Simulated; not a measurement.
# Al2O3: a frozen normal mode

The task, for Al2O3: trace the energy along mode 14.

Method: DFT LDA, scalar-relativistic, plane waves, PAW.

1 further run of the same task is left out (set aside as unsound or not needed).

## Step 1: The starting structure

Symmetry: R3m, No. 160, trigonal system. Conventional cell: a = 2.988 Å, b = 2.988 Å, c = 17.154 Å, α = 90.00°, β = 90.00°, γ = 120.00°. Around Al (site symmetry 3m) lie 6 O at 1.95 to 1.97 Å. Al (site symmetry 3m) has 5 O at 1.73 to 1.94 Å as nearest neighbours. O (site symmetry 3m) is surrounded by 3 Al at 1.73 Å. O (site symmetry 3m) has 4 Al at 1.91 to 1.97 Å as nearest neighbours. O (site symmetry 3m) has 4 Al at 1.94 to 1.95 Å as nearest neighbours.

Coordinates:

```
CELL_PARAMETERS angstrom
1.49411 0.86262 5.71797
-1.49411 0.86262 5.71797
0.00000 -1.72524 5.71797
ATOMIC_POSITIONS crystal
Al 0.80702 0.80702 0.80702
Al 0.30666 0.30666 0.30666
O 0.97186 0.97186 0.97186
O 0.41789 0.41789 0.41789
O 0.19357 0.19357 0.19357
```

It goes back to an entry of the Materials Project, which need not be the stable form.

This cell was relaxed beforehand with the same method: volume 8.84 Å³/atom, gap on the mesh 4.36 eV.

## Step 2: The reference cell

Reference values: F = -2699.3502 eV; pressure -0.01 GPa; largest force 0.000 eV/Å; gap on the mesh 4.36 eV. It was computed beforehand with the settings of the runs below.

## Step 3: The scan: a frozen normal mode

Mode 14 of the phonon run on this cell, counted from the lowest, is frozen in: each atom moves by x times its row below, so x is the largest displacement.

```
atom     ux      uy     uz
 Al1  0.000   0.005  0.000
 Al2  0.000  -0.564  0.000
  O3  0.000   1.000  0.000
  O4  0.000  -0.035  0.000
  O5  0.000  -0.022  0.000
```

## Step 4: At x = -0.120 Å

Input file input.yaml:

```yaml
crystal:
  lattice:
    - [1.4941055293, 0.8626222295, 5.7179742698]
    - [-1.4941055293, 0.8626222295, 5.7179742698]
    - [0.0, -1.7252444591, 5.7179742698]
  atoms:
    - { symbol: Al, position: [0.8069083973, 0.8069083973, 0.8072470752] }
    - { symbol: Al, position: [0.3197275055, 0.3197275055, 0.2805203072] }
    - { symbol: O, position: [0.94867646, 0.94867646, 1.0182318203] }
    - { symbol: O, position: [0.4187129003, 0.4187129003, 0.4162478365] }
    - { symbol: O, position: [0.1940799316, 0.1940799316, 0.1925395117] }
basis:
  ecutwfc: 420
kpoints:
  mp_grid: { grid: [12, 12, 12] }
hamiltonian:
  xc: lda
scf:
  occupations: { method: gaussian, width: 0.05 }
output:
  forces: true
  stress: true
  eigenvalues: true
```

On the command line:

```
$ dft run input.yaml --threads 2 --pin off --max-ram 5120MiB --backend cpu --events-out ev --progress --plain --runs-dir out
```

The program printed, shortened:

```text
Warning: RAYON_NUM_THREADS=2 ignored (pool sized by the plan → 2); use --threads N
[...]
Pseudopotentials: kind: paw
Pseudopotential: Al, paw, valence charge 3, recommended cutoff 420 eV (normal), Al.paw
Pseudopotential: O, paw, valence charge 6, recommended cutoff 420 eV (normal), O.paw
Functional definition: SPW92
[...]
Crystal: 5 atoms, lattice volume = 44.218 Å³
Basis set: ecut = 420 eV, 817 PW (Γ), FFT grids on a1−a3, a2−a3, a3
Bands: 17, of which v1, the nominal top of the filled ones, is band 12 counted from 1 (11 counted from 0)
Symmetry: 2 space group operations
Space group: Cm (ITA 8), of the structure as read, at distance tolerance 3.5e-5 Å
k-points: 476 of 1728 (time reversal used)
[...]
SCF iter   1: F=—  HF=-2698.996545 eV  |F-HF|=—  |Δ(HF+E_count)|=         —  Δρ=1.54e-2  dr2=9.28e-2  ethr=1.77e-3  ⟨swp⟩=5.8  Hψ=46731  notcnv=0
[...]
SCF iter   6: F=-2698.968121 eV  HF=-2698.968121 eV  |F-HF|=3.04e-9  |Δ(HF+E_count)|=   3.81e-9  Δρ=3.86e-6  dr2=4.03e-9  ethr=1.80e-10  ⟨swp⟩=2.1  Hψ=27478  notcnv=0
[...]
SCF converged after 6 iterations
Free energy (F): -2698.968121 eV
[...]
E sigma→0 (E₀):  -2698.968121 eV
Fermi energy:    9.875804 eV
[...]
--- Forces (eV/Å), atoms counted from 1 ---
  atom   1  Al     0.00000000     0.04321090    -0.00688779
  atom   2  Al    -0.00000000    -3.48070900     0.03538960
  atom   3  O      0.00000000     3.67130485    -0.02992940
  atom   4  O     -0.00000000    -0.15456862     0.00167994
  atom   5  O     -0.00000000    -0.07922752    -0.00029996
[...]
--- Stress (GPa, compression-positive) ---
       20.045163       0.000000       0.000000
        0.000000      -9.436482       0.181341
        0.000000       0.181341       0.021354
  P = ⅓ Tr σ = 3.5433 GPa (35.433 kbar)
--- Band table (eV; the first three rows and the last of 476) ---
  k-point 0: bands = ["-12.0062", "-10.1667", "-8.9970", "2.5904", "3.1595", "3.3956", "4.2534", "5.7181", "5.7293", "6.6064", "6.6989", "7.7305", "12.0211", "15.3188", "15.4827", "20.1154"]
[...]
```

Run time: 26 s. Hardware: 2 threads of Intel Xeon at 2.50GHz (Skylake/Cascade Lake), shared host; peak memory 0.63 GiB.

## Step 5: x = 0.090 Å

Input file input.yaml:

```yaml
crystal:
  lattice:
    - [1.4941055293, 0.8626222295, 5.7179742698]
    - [-1.4941055293, 0.8626222295, 5.7179742698]
    - [0.0, -1.7252444591, 5.7179742698]
  atoms:
    - { symbol: Al, position: [0.8071059594, 0.8071059594, 0.8068519509] }
    - { symbol: Al, position: [0.2968566398, 0.2968566398, 0.3262620385] }
    - { symbol: O, position: [0.9892504202, 0.9892504202, 0.9370838999] }
    - { symbol: O, position: [0.4172749464, 0.4172749464, 0.4191237443] }
    - { symbol: O, position: [0.1931813533, 0.1931813533, 0.1943366682] }
basis:
  ecutwfc: 420
kpoints:
  mp_grid: { grid: [12, 12, 12] }
hamiltonian:
  xc: lda
scf:
  occupations: { method: gaussian, width: 0.05 }
output:
  forces: true
  stress: true
  eigenvalues: true
  write_density: true
  write_potential: true
  elf: true
  volumetric_format: npy
```

On the command line:

```
$ dft run input.yaml --threads 2 --pin off --max-ram 5120MiB --backend cpu --events-out ev --progress --plain --runs-dir out
```

The program printed:

```text
[... 32 lines left out ...]
SCF 1 converged in 6 iterations: F = -2699.017047 eV  dr2 = 6.07e-9
SCF converged after 6 iterations
Free energy (F): -2699.017047 eV
Harris-Foulkes:  -2699.017047 eV  (|F-HF|=4.55e-9)
Internal energy: -2699.017047 eV  (E = F + TS)
E sigma→0 (E₀):  -2699.017047 eV
Fermi energy:    9.894407 eV
--- Per-component energies (eV) ---
  E_band       = 16.745125
  E_kinetic    = 588.518073
  E_local      = -1027.694331  (includes V_loc(G=0)·N_el)
  E_nonlocal   = 170.468377
  E_hartree    = 376.159709
  E_xc         = -301.658251
  E_vxc        = -345.441701  (∫ρ·V_xc dr)
  E_paw        = -1330.736555  (= ΣΔE_a)
  E_vpaw       = -121.432119  (= ΣTr[D̂ρ^β])
  E_aug_tail   = 0.007795  (compensation charges beyond the density's cutoff)
  E_ewald      = -1174.484062
  E_core_change = 0.402198  (= ΣΔE_core)
  E_smearing   = -0.000000  (= −TS)
  E_closure    = 0.000000  (closes the sum)
  Σ components = -2699.017047   (vs F -2699.017047, Δ=0.00e0)
--- Forces (eV/Å), atoms counted from 1 ---
  atom   1  Al    -0.00000000    -0.03213839    -0.00448196
  atom   2  Al     0.00000000     5.08843337     0.03185931
  atom   3  O     -0.00000000    -5.32047768    -0.02768968
  atom   4  O      0.00000000     0.15612191     0.00022693
  atom   5  O      0.00000000     0.10804244     0.00004014
  max |Σ_I F_I| component: 4.53e-5 eV/Å
--- Stress (GPa, compression-positive) ---
       -9.949010       0.000000      -0.000000
        0.000000      18.625781       0.095875
       -0.000000       0.095875      -0.004952
  P = ⅓ Tr σ = 2.8906 GPa (28.906 kbar)
--- Band table (eV; the first three rows and the last of 476) ---
  k-point 0: bands = ["-11.9981", "-10.1603", "-8.9948", "2.5868", "3.1648", "3.5521", "4.0829", "5.7218", "5.7302", "6.6224", "6.6886", "7.7291", "12.0597", "15.3313", "15.5188", "20.0327", "20.1954"]
  k-point 1: bands = ["-11.9199", "-10.1201", "-8.9618", "2.3404", "3.0962", "3.6453", "4.0350", "5.6202", "5.6324", "6.3917", "6.6345", "7.6173", "12.4330", "15.5401", "15.6985", "19.9065", "20.2529"]
  k-point 2: bands = ["-11.6953", "-10.0061", "-8.8782", "1.8172", "2.8495", "3.7469", "3.9099", "5.1941", "5.4144", "5.9812", "6.6456", "7.3326", "13.2309", "15.7936", "16.3278", "19.3185", "20.0036"]
  k-point 475: bands = ["-11.7016", "-10.8886", "-8.4789", "1.4925", "3.5171", "4.0676", "5.5294", "5.7748", "5.8334", "5.9153", "6.5843", "6.6077", "13.4660", "14.2491", "15.2655", "19.9879", "20.0911"]
```

It took 40 s on 2 threads of Intel Xeon at 2.50GHz (Skylake/Cascade Lake), shared host; peak memory 0.64 GiB.

Axes a, b and c in the maps are those of this run's conventional cell (a, b, c = 5.176, 2.988, 5.973 Å).

Density in a lattice plane of the grid's cell (edges 5.18 and 5.97 Å, at 0.000 of the third edge), which holds Al and O.

Ten even steps from '0' (0.04 e/Å³) to '9' (7.62 e/Å³):
```
97310000000000000136
97310000000000000158
53100000000000000136
10000000000000000011
00000000000000000000
00011110000000000000
00135520000000000000
01379730000000000000
01488520000000000000
01244200000000000000
00111000000000000000
00000000000000000000
00000001232100000000
00000013775200000000
00000026985100000000
00000025752000000000
00000012210000000000
00000000000000000000
11000000000000000000
43210000000000000012
```
Columns run along the first of these edges and rows up along the second, over one cell in 20 and 20 even steps from the bottom left corner. Atoms in the plane (fractional): Al at (0.81, 0.42), Al at (0.30, 0.92), O at (0.99, 0.92), O at (0.42, 0.25), O at (0.19, 0.58).

ELF in the same plane.

Ten even steps from ' ' (0.00) to '@' (0.87):
```
==##@@@@--                    ::**%%@@**
--##@@%%..                  ..--##@@%%==
%%@@@@++                    ..==##@@@@%%
@@%%==....----::..            ::++%%@@@@
==::..==##%%%%++::            ..::==****
  ..++%%@@@@@@##==..                ....
::**%%@@%%%%@@%%++..                  ..
##@@@@**--**%%%%++..          ....  ..--
@@@@@@++==##@@##--          ....    ..++
@@@@@@%%%%@@##==..        ..        ..**
**##%%%%##**--....::::::::..          --
::--====--....--**####**++--          ..
..  ......::++%%@@@@@@@@%%**..        ..
        ..++%%@@##**%%@@@@##::    ....  
        --##@@##--++%%@@%%++::........  
        --##@@%%##%%@@%%**::..  ..      
        ::**@@@@@@@@%%++::              
--==--....--##@@@@##==..              ::
%%%%##++::..==++==--..          ..::++##
@@@@@@%%==                    ..--**%%@@
```
Columns run along the first of these edges and rows up along the second, over one cell in 20 and 20 even steps from the bottom left corner. Atoms in the plane (fractional): Al at (0.81, 0.42), Al at (0.30, 0.92), O at (0.99, 0.92), O at (0.42, 0.25), O at (0.19, 0.58).

Both are smooth fields of the valence electrons: close to the nuclei they are not physical.

The highest ELF values outside the cores: 0.87 on the O–Al line, 0.7 Å from O; 0.86 in the shell around O, 0.6 Å from O.

## Step 6: x = -0.060 Å

Input file input.yaml:

```yaml
crystal:
  lattice:
    - [1.4941055293, 0.8626222295, 5.7179742698]
    - [-1.4941055293, 0.8626222295, 5.7179742698]
    - [0.0, -1.7252444591, 5.7179742698]
  atoms:
    - { symbol: Al, position: [0.8069648436, 0.8069648436, 0.8071341825] }
    - { symbol: Al, position: [0.3131929724, 0.3131929724, 0.2935893733] }
    - { symbol: O, position: [0.96026902, 0.96026902, 0.9950467002] }
    - { symbol: O, position: [0.4183020564, 0.4183020564, 0.4170695245] }
    - { symbol: O, position: [0.1938231949, 0.1938231949, 0.193052985] }
basis:
  ecutwfc: 420
kpoints:
  mp_grid: { grid: [12, 12, 12] }
hamiltonian:
  xc: lda
scf:
  occupations: { method: gaussian, width: 0.05 }
output:
  forces: true
  stress: true
  eigenvalues: true
```

On the command line:

```
$ dft run input.yaml --threads 2 --pin off --max-ram 5120MiB --backend cpu --events-out ev --progress --plain --runs-dir out
```

The program printed, shortened:

```text
[...]
SCF converged after 6 iterations
Free energy (F): -2699.242942 eV
[...]
E sigma→0 (E₀):  -2699.242942 eV
Fermi energy:    9.908866 eV
[...]
--- Forces (eV/Å), atoms counted from 1 ---
  atom   1  Al     0.00000000     0.02158255    -0.00196705
  atom   2  Al    -0.00000000    -2.07680395     0.01002663
  atom   3  O      0.00000000     2.18929649    -0.00835403
  atom   4  O     -0.00000000    -0.08522399     0.00014151
  atom   5  O     -0.00000000    -0.04884379     0.00010547
[...]
--- Stress (GPa, compression-positive) ---
        9.047720      -0.000000      -0.000000
       -0.000000      -6.106030       0.060719
       -0.000000       0.060719      -0.007782
  P = ⅓ Tr σ = 0.9780 GPa (9.780 kbar)
--- Band table (eV; the first three rows and the last of 476) ---
  k-point 0: bands = ["-11.9906", "-10.1522", "-8.9902", "2.6006", "3.1793", "3.5965", "4.0230", "5.7280", "5.7336", "6.6384", "6.6846", "7.7378", "12.0800", "15.3449", "15.5424", "20.0732"]
[...]
```

It took 26 s on 2 threads of Intel Xeon at 2.50GHz (Skylake/Cascade Lake), shared host; peak memory 0.63 GiB.

[end of part 1 of 2]
